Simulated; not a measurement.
**Zr3Si2: vacancy-rich cells**

Aim: for Zr3Si2, take atoms out of a supercell and find what the vacancies cost and do.

Program: an electronic-structure code. Level of theory: DFT PBE, scalar-relativistic, plane waves, PAW. These are calculated values, not measurements.

2 further runs of the same task are left out: 2 set aside as unsound or not needed.

## 1. The structure to begin with

It takes space group P4/mbm (No. 127, tetragonal). The conventional cell has a = 7.121 Å, b = 7.121 Å, c = 3.695 Å, α = 90.00°, β = 90.00°, γ = 90.00°. Zr (site symmetry m2m) is surrounded by 6 Si at 2.76 to 2.83 Å. Zr (site symmetry 4/m) has 4 Si at 2.83 Å and 8 Zr at 3.22 Å as nearest neighbours. Si (site symmetry m2m) has 1 Si at 2.47 Å and 8 Zr at 2.76 to 2.83 Å as nearest neighbours.

Coordinates:

```xyz
10
Lattice="7.1215 0.0000 0.0000 0.0000 7.1215 0.0000 0.0000 0.0000 3.6949" Properties=species:S:1:pos:R:3 pbc="T T T"
Zr    1.2401    4.8008    1.8474
Zr    5.8814    2.3207    1.8474
Zr    2.3207    1.2401    1.8474
Zr    4.8008    5.8814    1.8474
Zr    0.0000    0.0000    0.0000
Zr    3.5607    3.5607    0.0000
Si    4.4324    0.8717    0.0000
Si    2.6890    6.2498    0.0000
Si    6.2498    4.4324    0.0000
Si    0.8717    2.6890    0.0000
```

It goes back to an entry of the Materials Project, which need not be the stable form.

It is the result of an earlier relaxation at this level (volume 18.74 Å³/atom; gap on the mesh: none (metal)).

Reference energy of this cell: -27655.2167 eV (10 atoms, 6×6×10 mesh, zero smearing).

## 2. Cell: 1 of 12 Zr atoms taken out at random

From a supercell with 12 Zr sites, 1 are emptied at random; the cell stays neutral and all atoms are shaken by 0.02 Å.

The cell holds 11 Zr, 8 Si: a = 7.390 Å, b = 8.023 Å, c = 8.023 Å, α = 77.75°, β = 62.58°, γ = 62.58°.

## 3. Relaxing on a coarse mesh

Cell and atoms move without symmetry, on a coarse mesh with loose thresholds.

input.yaml reads:

```yaml
crystal:
  lattice:
    - [0.0, 0.0, 7.3897020729]
    - [0.0, -7.1214626969, 3.6948510365]
    - [7.1214626969, 0.0, 3.6948510365]
  atoms:
    - { symbol: Zr, position: [0.0003502638, 0.330699691, 0.1767374406] }
    - { symbol: Zr, position: [0.0010508872, 0.6748765016, 0.8275994551] }
    - { symbol: Zr, position: [0.4995679896, 0.6753843878, 0.8238076572] }
    - { symbol: Zr, position: [0.1778266227, 0.8242071069, 0.3270379802] }
    - { symbol: Zr, position: [0.6731653617, 0.8253445569, 0.3225990043] }
    - { symbol: Zr, position: [0.326817277, 0.1735345351, 0.67273355] }
    - { symbol: Zr, position: [0.8241940138, 0.1692958746, 0.6770752011] }
    - { symbol: Zr, position: [0.9968588816, 0.0046818696, 0.0045064681] }
    - { symbol: Zr, position: [0.5075333044, 0.0025841721, 0.9989204551] }
    - { symbol: Zr, position: [0.9964807721, 0.5049695505, 0.5036508462] }
    - { symbol: Zr, position: [0.5107217768, 0.4965607114, 0.4987038747] }
    - { symbol: Si, position: [0.7549815727, 0.875506513, 0.6221834377] }
    - { symbol: Si, position: [0.2445729314, 0.8807286774, 0.6204614892] }
    - { symbol: Si, position: [0.2472678219, 0.1222634396, 0.3763561438] }
    - { symbol: Si, position: [0.7467910261, 0.1246424828, 0.3783824405] }
    - { symbol: Si, position: [0.8761173701, 0.3721913906, 0.8797323878] }
    - { symbol: Si, position: [0.3726776865, 0.3750658374, 0.872263316] }
    - { symbol: Si, position: [0.1272444921, 0.6200224985, 0.1258674265] }
    - { symbol: Si, position: [0.6268594701, 0.6224644991, 0.1198481785] }
  symmetry: { detect: false }
basis:
  ecutwfc: 420
kpoints:
  mp_grid: { grid: [2, 2, 2], shift: [0.5, 0.5, 0.5] }
hamiltonian:
  xc: pbe
scf:
  occupations: { method: gaussian, width: 0.1 }
  lower_state_search: "off"
output:
  forces: true
  stress: true
  eigenvalues: true
relax:
  adjacent_minimum: "off"
  f_tol: 0.04
  max_steps: 50
  cell: { stress_tol: 0.3 }
```

Command:

```bash
$ dft run input.yaml --threads 4 --pin off --max-ram 9216MiB --backend cpu --events-out ev --progress --plain --runs-dir out
```

Log, shortened:

```text
Warning: RAYON_NUM_THREADS=4 ignored (pool sized by the plan → 4); use --threads N
[...]
Pseudopotentials: kind: paw
Pseudopotential: Zr, paw, valence charge 12, recommended cutoff 420 eV (normal), Zr.paw
Pseudopotential: Si, paw, valence charge 4, recommended cutoff 420 eV (normal), Si.paw
Functional definition: PBE
[...]
Crystal: 19 atoms, lattice volume = 374.770 Å³
Basis set: ecut = 420 eV, 7337 PW (Γ), exchange–correlation on 100×108×108 points (8 copies of the dense FFT grid, shifted against one another)
Bands: 101, of which v1, the nominal top of the filled ones, is band 82 counted from 1 (81 counted from 0)
Symmetry: 1 space group operations
k-points: 4 of 8 (time reversal used)
[...]
relax step   4: F+E_penalty+E_count = -51122.59166982 eV  Δ(F+E_penalty+E_count) = -3.966e-3 eV  max|allowed force component| = 9.946e-2 eV/Å  Δτ_max = 0.0256 Å  P = +0.032 GPa  Ω = 370.924 Å³  energy of the carried Pulay correction = +5.834e-4 eV  (6 SCF iters, dr2 threshold 1.28e-6 eV, accepted)
[...]
relax step   5: F+E_penalty+E_count = -51122.59813512 eV  Δ(F+E_penalty+E_count) = -6.465e-3 eV  max|allowed force component| = 4.194e-2 eV/Å  Δτ_max = 0.0187 Å  P = +0.000 GPa  Ω = 371.344 Å³  energy of the carried Pulay correction = +5.194e-4 eV  (6 SCF iters, dr2 threshold 6.18e-7 eV, accepted)
[...]
SCF iter   4: F=—  HF=-51122.598764 eV  |F-HF|=—  |Δ(HF+E_count)|=   1.84e-4  Δρ=7.06e-6  dr2=3.35e-7  ethr=2.66e-9  ⟨swp⟩=2.0  Hψ=556  notcnv=0
```

## 4. The log goes on: 1 of 12 Zr atoms taken out at random

The log, continued:

```text
iter 5 did not close the SCF: its close was put off for the readings that it lacked (scf_convergence_deferred on its scf_iter line)
SCF iter   5: F=-51122.598764 eV  HF=-51122.598764 eV  |F-HF|=6.40e-10  |Δ(HF+E_count)|=   1.24e-8  Δρ=1.96e-6  dr2=2.54e-8  ethr=2.04e-10  ⟨swp⟩=2.0  Hψ=507  notcnv=0
SCF iter   6: F=-51122.598764 eV  HF=-51122.598764 eV  |F-HF|=1.27e-9  |Δ(HF+E_count)|=   8.08e-9  Δρ=5.23e-7  dr2=2.06e-9  ethr=1.55e-11  ⟨swp⟩=4.8  Hψ=1275  notcnv=0
SCF 6 converged in 6 iterations: F = -51122.598764 eV  dr2 = 2.06e-9
relax step   6: F+E_penalty+E_count = -51122.59876446 eV  Δ(F+E_penalty+E_count) = -6.293e-4 eV  max|allowed force component| = 8.671e-3 eV/Å  Δτ_max = 0.0047 Å  P = -0.012 GPa  Ω = 371.407 Å³  energy of the carried Pulay correction = +5.098e-4 eV  (6 SCF iters, dr2 threshold 1.10e-7 eV, accepted)
Initial wavefunctions: pseudopotential atomic-orbital guess (no wavefunctions were taken with the density)
iter 1 solved again at ethr=3.70e-7 eV; its pass at ethr=3.10e-3 eV (dr2=6.08e-4 eV) is discarded
SCF iter   1: F=—  HF=-51122.598114 eV  |F-HF|=—  |Δ(HF+E_count)|=         —  Δρ=1.18e-5  dr2=6.21e-8  ethr=3.70e-7  ⟨swp⟩=3.0  Hψ=2682  notcnv=0
eigensolver tolerance schedule: the retry pair's looser diagonalisation over-reported the residual by 9776.01 of it (diagonalisation noise at an unbounded share of the residual, at the tolerance the schedule requests for it); recorded, not acted on — ethr = c·dr2/N_el stays at c = 1.0e-1
preconditioner: auto → Resta (q_TF=auto, 2.381 Å⁻¹)  ε∞=13.1  [insulator: Δε(μ)=0.158 eV  Ē_g=4.828 eV  σ=0.100 eV  W_gap=0.73  n_scr=70 (ndim 8)  ℏωp=16.8 eV  f_vac=0.003  D(μ)=8.20/eV (n_scr^D=54)  ε∞_Penn≈13.1]
SCF iter   2: F=—  HF=-51122.598299 eV  |F-HF|=—  |Δ(HF+E_count)|=   1.85e-4  Δρ=6.12e-6  dr2=1.55e-8  ethr=3.79e-11  ⟨swp⟩=4.0  Hψ=1073  notcnv=0
iter 3 did not close the SCF: its close was put off for the readings that it lacked (scf_convergence_deferred on its scf_iter line)
SCF iter   3: F=-51122.598299 eV  HF=-51122.598299 eV  |F-HF|=1.56e-9  |Δ(HF+E_count)|=   7.81e-8  Δρ=8.35e-7  dr2=7.21e-10  ethr=9.46e-12  ⟨swp⟩=3.0  Hψ=809  notcnv=0
iter 4 did not close the SCF: its close was put off for the readings that it lacked (scf_convergence_deferred on its scf_iter line)
SCF iter   4: F=-51122.598299 eV  HF=-51122.598299 eV  |F-HF|=1.16e-10  |Δ(HF+E_count)|=   1.64e-9  Δρ=1.65e-7  dr2=1.61e-10  ethr=1.00e-12  ⟨swp⟩=2.5  Hψ=501  notcnv=0
iter 5 did not close the SCF: its close was put off for the readings that it lacked (scf_convergence_deferred on its scf_iter line)
SCF iter   5: F=-51122.598299 eV  HF=-51122.598299 eV  |F-HF|=7.28e-12  |Δ(HF+E_count)|=  1.38e-10  Δρ=4.94e-8  dr2=2.42e-11  ethr=1.00e-12  ⟨swp⟩=2.0  Hψ=408  notcnv=0
iter 6 did not close the SCF: its close was put off for the readings that it lacked (scf_convergence_deferred on its scf_iter line)
SCF iter   6: F=-51122.598299 eV  HF=-51122.598299 eV  |F-HF|=7.28e-12  |Δ(HF+E_count)|=  1.46e-11  Δρ=2.53e-8  dr2=4.27e-12  ethr=1.00e-12  ⟨swp⟩=1.0  Hψ=404  notcnv=0
SCF iter   7: F=-51122.598299 eV  HF=-51122.598299 eV  |F-HF|=7.28e-12  |Δ(HF+E_count)|=  7.28e-12  Δρ=1.20e-8  dr2=8.04e-13  ethr=1.00e-12  ⟨swp⟩=5.2  Hψ=987  notcnv=0
SCF 7 converged in 7 iterations: F = -51122.598299 eV  dr2 = 8.04e-13
relax step   7: F+E_penalty+E_count = -51122.59829886 eV  Δ(F+E_penalty+E_count) = +4.656e-4 eV  max|allowed force component| = 8.682e-3 eV/Å  Δτ_max = 0.0000 Å  P = -0.014 GPa  Ω = 371.407 Å³  stress off target by 2.86e-2 GPa  SCF on the basis re-selected at this cell (its energy is not comparable with the rows above)  (7 SCF iters)
basis re-selected at this cell: Δ(F+E_penalty+E_count) = +4.656e-4 eV, ΔP = -0.001 GPa vs the last step (what re-selecting the basis moved, of the pressure what is left beyond the Pulay correction that the steps carried, after the strain that the cell walked since its last selection, with what the two solves' SCF thresholds leave and, on support functions, any second-order correction that the steps lacked; it is no measure of the basis error at this ecutwfc). This SCF's stress stands 2.86e-2 GPa from its target on what of the cell is left free (relax.cell.stress_tol is 3.00e-1 GPa) and its largest allowed force component is 8.68e-3 eV/Å (relax.f_tol is 4.00e-2 eV/Å): within both
SCF converged after 7 iterations
Free energy (F): -51122.598299 eV
Harris-Foulkes:  -51122.598299 eV  (|F-HF|=7.28e-12)
Internal energy: -51122.557286 eV  (E = F + TS)
E sigma→0 (E₀):  -51122.577792 eV
Entropy (-TS):   -0.041013 eV (-2.159 meV/atom)
Fermi energy:    12.352646 eV
--- Per-component energies (eV) ---
  E_band       = -1020.149245
  E_kinetic    = 3999.565256
  E_local      = -8123.815902  (includes V_loc(G=0)·N_el)
  E_nonlocal   = 1082.969816
  E_hartree    = 2706.756678
  E_xc         = -2231.233455
  E_vxc        = -2489.749705  (∫ρ·V_xc dr)
  E_paw        = -36595.530421  (= ΣΔE_a)
  E_vpaw       = -902.632432  (= ΣTr[D̂ρ^β])
  E_aug_tail   = 0.000322  (compensation charges beyond the density's cutoff)
  E_ewald      = -11961.269580
  E_smearing   = -0.041013  (= −TS)
  E_closure    = 0.000000  (closes the sum)
  Σ components = -51122.598299   (vs F -51122.598299, Δ=0.00e0)
--- Forces (eV/Å), atoms counted from 1 ---
  atom   1  Zr     0.00387746     0.00135942     0.00004685
  atom   2  Zr    -0.00005166     0.00277063    -0.00020648
  atom   3  Zr     0.00379153     0.00555624     0.00043384
  atom   4  Zr     0.00041333    -0.00023021     0.00151314
  atom   5  Zr    -0.00241094    -0.00192659     0.00438839
  atom   6  Zr    -0.00321255    -0.00224509    -0.00281682
  atom   7  Zr    -0.00162054     0.00080558    -0.00281630
  atom   8  Zr     0.00309265     0.00231529     0.00185324
  atom   9  Zr     0.00229685    -0.00352090    -0.00212181
  atom  10  Zr     0.00054038     0.00520743    -0.00074044
  atom  11  Zr    -0.00411880    -0.00051828    -0.00011107
  atom  12  Si     0.00375412    -0.00478170     0.00324213
  atom  13  Si    -0.00227202     0.00210169    -0.00284064
  atom  14  Si     0.00166804     0.00156142    -0.00230998
  atom  15  Si     0.00151022     0.00138781     0.00318645
  atom  16  Si    -0.00703729    -0.00474668     0.00628985
  atom  17  Si     0.00025203    -0.00022838     0.00047888
  atom  18  Si    -0.00211734    -0.00507796    -0.00868216
  atom  19  Si     0.00164456     0.00021049     0.00121292
  max |Σ_I F_I| component: 2.09e-7 eV/Å
--- Stress (GPa, compression-positive) ---
       -0.018345       0.008905       0.005762
        0.008905      -0.013995      -0.005527
        0.005762      -0.005527      -0.009031
  P = ⅓ Tr σ = -0.0138 GPa (-0.138 kbar)
--- Band table (eV) ---
  k-point 0: bands = ["-36.1089", "-36.0620", "-36.0467", "-36.0331", "-36.0198", "-36.0124", "-35.9695", "-35.9651", "-35.9567", "-35.9278", "-35.9222", "-14.4062", "-14.3869", "-14.3795", "-14.3711", "-14.3577", "-14.3225", "-14.2716", "-14.2483", "-14.2275", "-14.2106", "-14.1972", "-14.1830", "-14.1686", "-14.1485", "-14.1368", "-14.1110", "-14.0882", "-14.0822", "-14.0718", "-14.0164", "-14.0019", "-13.9754", "-13.9613", "-13.9452", "-13.9332", "-13.9133", "-13.9022", "-13.8885", "-13.8658", "-13.8436", "-13.8105", "-13.7855", "-13.7478", "2.7021", "3.7017", "3.8910", "3.9549", "5.6801", "5.7938", "5.8216", "5.8481", "8.1001", "8.4092", "8.4981", "8.6814", "9.0797", "9.2948", "9.3309", "9.6769", "9.7312", "9.8789", "9.9237", "9.9594", "10.1791", "10.3132", "10.4458", "10.5701", "10.7448", "10.8493", "11.0763", "11.1240", "11.1902", "11.3444", "11.4134", "11.5482", "11.6515", "11.7506", "11.8782", "11.9425", "12.0338", "12.1792", "12.2074", "12.6432", "12.6841", "12.9881", "13.3571", "13.7718", "13.9085", "13.9230", "14.1641", "14.2975", "14.3801", "14.5440", "14.8045", "14.8758", "15.0393", "15.2099", "15.3078", "15.3850", "15.5102"]
  k-point 1: bands = ["-36.1079", "-36.0596", "-36.0475", "-36.0350", "-36.0252", "-36.0101", "-35.9700", "-35.9615", "-35.9562", "-35.9288", "-35.9223", "-14.4015", "-14.3867", "-14.3605", "-14.3563", "-14.3459", "-14.3069", "-14.2919", "-14.2814", "-14.2744", "-14.2293", "-14.2110", "-14.1819", "-14.1676", "-14.1372", "-14.1110", "-14.0893", "-14.0704", "-14.0535", "-14.0432", "-14.0255", "-14.0035", "-13.9942", "-13.9764", "-13.9677", "-13.9578", "-13.9318", "-13.9043", "-13.8786", "-13.8465", "-13.8271", "-13.7976", "-13.7905", "-13.7590", "2.9830", "3.4671", "3.8046", "3.8677", "5.5946", "5.6808", "6.0074", "6.0305", "7.9969", "8.1496", "8.3337", "8.7420", "9.1096", "9.1776", "9.4653", "9.6444", "9.9327", "9.9890", "10.0874", "10.2109", "10.2501", "10.3919", "10.4627", "10.5470", "10.6520", "10.7815", "10.9745", "11.0646", "11.2274", "11.3908", "11.4936", "11.6196", "11.7145", "11.7580", "11.8451", "12.0056", "12.1545", "12.2789", "12.4409", "12.5627", "12.7975", "13.0089", "13.1856", "13.5258", "13.7003", "13.8178", "14.0720", "14.2163", "14.3504", "14.4857", "14.6296", "14.7592", "14.8793", "14.9906", "15.0676", "15.2519", "15.4400"]
  k-point 2: bands = ["-36.1079", "-36.0596", "-36.0475", "-36.0350", "-36.0253", "-36.0101", "-35.9699", "-35.9616", "-35.9561", "-35.9288", "-35.9223", "-14.4015", "-14.3867", "-14.3605", "-14.3562", "-14.3459", "-14.3069", "-14.2919", "-14.2814", "-14.2744", "-14.2294", "-14.2110", "-14.1819", "-14.1676", "-14.1372", "-14.1110", "-14.0893", "-14.0704", "-14.0535", "-14.0432", "-14.0256", "-14.0035", "-13.9942", "-13.9764", "-13.9676", "-13.9578", "-13.9318", "-13.9044", "-13.8786", "-13.8465", "-13.8271", "-13.7976", "-13.7905", "-13.7590", "2.9830", "3.4672", "3.8045", "3.8677", "5.5945", "5.6807", "6.0076", "6.0306", "7.9969", "8.1495", "8.3337", "8.7419", "9.1095", "9.1776", "9.4655", "9.6444", "9.9326", "9.9890", "10.0874", "10.2109", "10.2501", "10.3919", "10.4626", "10.5470", "10.6520", "10.7817", "10.9745", "11.0645", "11.2274", "11.3908", "11.4939", "11.6197", "11.7145", "11.7579", "11.8452", "12.0055", "12.1549", "12.2792", "12.4408", "12.5628", "12.7974", "13.0087", "13.1855", "13.5256", "13.7003", "13.8178", "14.0716", "14.2166", "14.3504", "14.4857", "14.6296", "14.7588", "14.8792", "14.9907", "15.0678", "15.2521", "15.4402"]
  k-point 3: bands = ["-36.1071", "-36.0604", "-36.0492", "-36.0304", "-36.0276", "-36.0093", "-35.9742", "-35.9588", "-35.9565", "-35.9314", "-35.9191", "-14.4148", "-14.3872", "-14.3736", "-14.3510", "-14.3369", "-14.3106", "-14.2901", "-14.2605", "-14.2437", "-14.2170", "-14.1983", "-14.1817", "-14.1637", "-14.1562", "-14.1171", "-14.1139", "-14.0914", "-14.0599", "-14.0500", "-14.0318", "-14.0152", "-13.9953", "-13.9720", "-13.9568", "-13.9303", "-13.9218", "-13.9063", "-13.8802", "-13.8553", "-13.8488", "-13.8313", "-13.7596", "-13.7388", "3.2536", "3.3928", "3.7244", "3.7830", "5.2872", "5.4348", "6.2560", "6.2754", "8.0494", "8.1462", "8.4812", "8.8528", "9.0395", "9.2169", "9.2381", "9.4592", "9.5346", "9.8054", "10.0622", "10.3919", "10.4124", "10.4328", "10.5772", "10.6172", "10.7707", "10.8055", "11.0998", "11.2139", "11.3348", "11.3871", "11.4711", "11.6251", "11.7538", "11.9028", "12.0047", "12.1341", "12.1787", "12.4369", "12.5305", "12.6374", "12.7023", "12.9408", "13.0209", "13.2616", "13.5066", "13.7325", "14.0275", "14.0900", "14.2689", "14.3447", "14.3964", "14.5814", "14.7774", "14.9005", "15.0175", "15.1685", "15.2438"]
--- Relaxed structure (6 steps of the walk, 5 accepted, 1 SCFs on fresh bases) ---
  F+E_penalty+E_count = -51122.59829886 eV   max|allowed force component| = 8.682e-3 eV/Å   (the final SCF, on the basis selected at the relaxed cell)
  cell:  # Å, volume = 371.4071 Å³
    - [0.0006118602058127276, -0.0006121439831899502, 7.352312385445726]
    - [-0.039142220041136384, -7.107721731879649, 3.6767461164932707]
    - [7.107987679429336, 0.039142078152447767, 3.676745843016751]
  atoms:
    - { symbol: Zr, position: [0.0006046916071636432, 0.3237837679977753, 0.17636375236023244] }
    - { symbol: Zr, position: [0.0005613119719857229, 0.6736324114090221, 0.8265975265619113] }
    - { symbol: Zr, position: [0.5005633379504515, 0.6738274590452517, 0.8263872760031189] }
    - { symbol: Zr, position: [0.1751817392828311, 0.8298553856141871, 0.3220047780434681] }
    - { symbol: Zr, position: [0.6791828210656289, 0.8168467188673617, 0.32804229265803797] }
    - { symbol: Zr, position: [0.3219707917222683, 0.17213217943009723, 0.6833421693898061] }
    - { symbol: Zr, position: [0.8259885216508056, 0.178183749515866, 0.6703414730872522] }
    - { symbol: Zr, position: [0.9936715712943356, 0.0029032917412310307, 0.004035316075006123] }
    - { symbol: Zr, position: [0.5009586978407446, 0.003245996138646916, 1.0016013085703623] }
    - { symbol: Zr, position: [1.0074150680593004, 0.49617153217347304, 0.4973137969347753] }
    - { symbol: Zr, position: [0.5002883645321899, 0.4985444118772856, 0.4969527928872759] }
    - { symbol: Si, position: [0.7517214946070632, 0.8782893768381237, 0.6221759937819619] }
    - { symbol: Si, position: [0.24947373827031605, 0.8779745565480153, 0.6218545992572564] }
    - { symbol: Si, position: [0.2628231204440646, 0.12334512334925, 0.3755067958169623] }
    - { symbol: Si, position: [0.7383296630986198, 0.1246660073903249, 0.3768489244595746] }
    - { symbol: Si, position: [0.8721066807559978, 0.3785275828078345, 0.8779229150636195] }
    - { symbol: Si, position: [0.3738170823781328, 0.3788572368947619, 0.8782230372093799] }
    - { symbol: Si, position: [0.12909071318151305, 0.6222896939521371, 0.12163372142570383] }
    - { symbol: Si, position: [0.6273301118865883, 0.6219478143093546, 0.12131828301429536] }
```

Run time: 40 s. Hardware: 4 threads of Intel Xeon 6975P-C (Granite Rapids), shared host; peak memory 1 GiB.

Relaxation path:

```
step  energy from step 1 (eV/cell)  largest force component (eV/Å)  pressure (GPa)  volume (Å³)
   1                        0.0000                          0.7339           -0.60       374.77
  2x                        0.2106                          1.1211            1.58       368.37
   3                       -0.2259                          0.1431           -0.02       371.73
   4                       -0.2299                          0.0995            0.03       370.92
   5                       -0.2363                          0.0419            0.00       371.34
   6                       -0.2370                          0.0087           -0.01       371.41
   7                       -0.2365                          0.0087           -0.01       371.41
```

Step 1 is the start. Step 7 repeats the geometry before on a plane-wave basis chosen anew for that cell, so the energy can jump there without any move; the table keeps such jumps. 1 step was tried and not accepted (marked x).

| input's cell | before | after | change |
| --- | --- | --- | --- |
| a (Å) | 7.390 | 7.352 | -0.5 % |
| b (Å) | 8.023 | 8.002 | -0.3 % |
| c (Å) | 8.023 | 8.003 | -0.3 % |
| α (°) | 77.75 | 78.32 | +0.57° |
| β (°) | 62.58 | 62.64 | +0.07° |
| γ (°) | 62.58 | 62.64 | +0.07° |
| volume (Å³/atom) | 19.72 | 19.55 | -0.9 % |

Largest move: Si14, 0.12 Å, apart from the change of the cell.

(Part 1 of 3 ends here.)
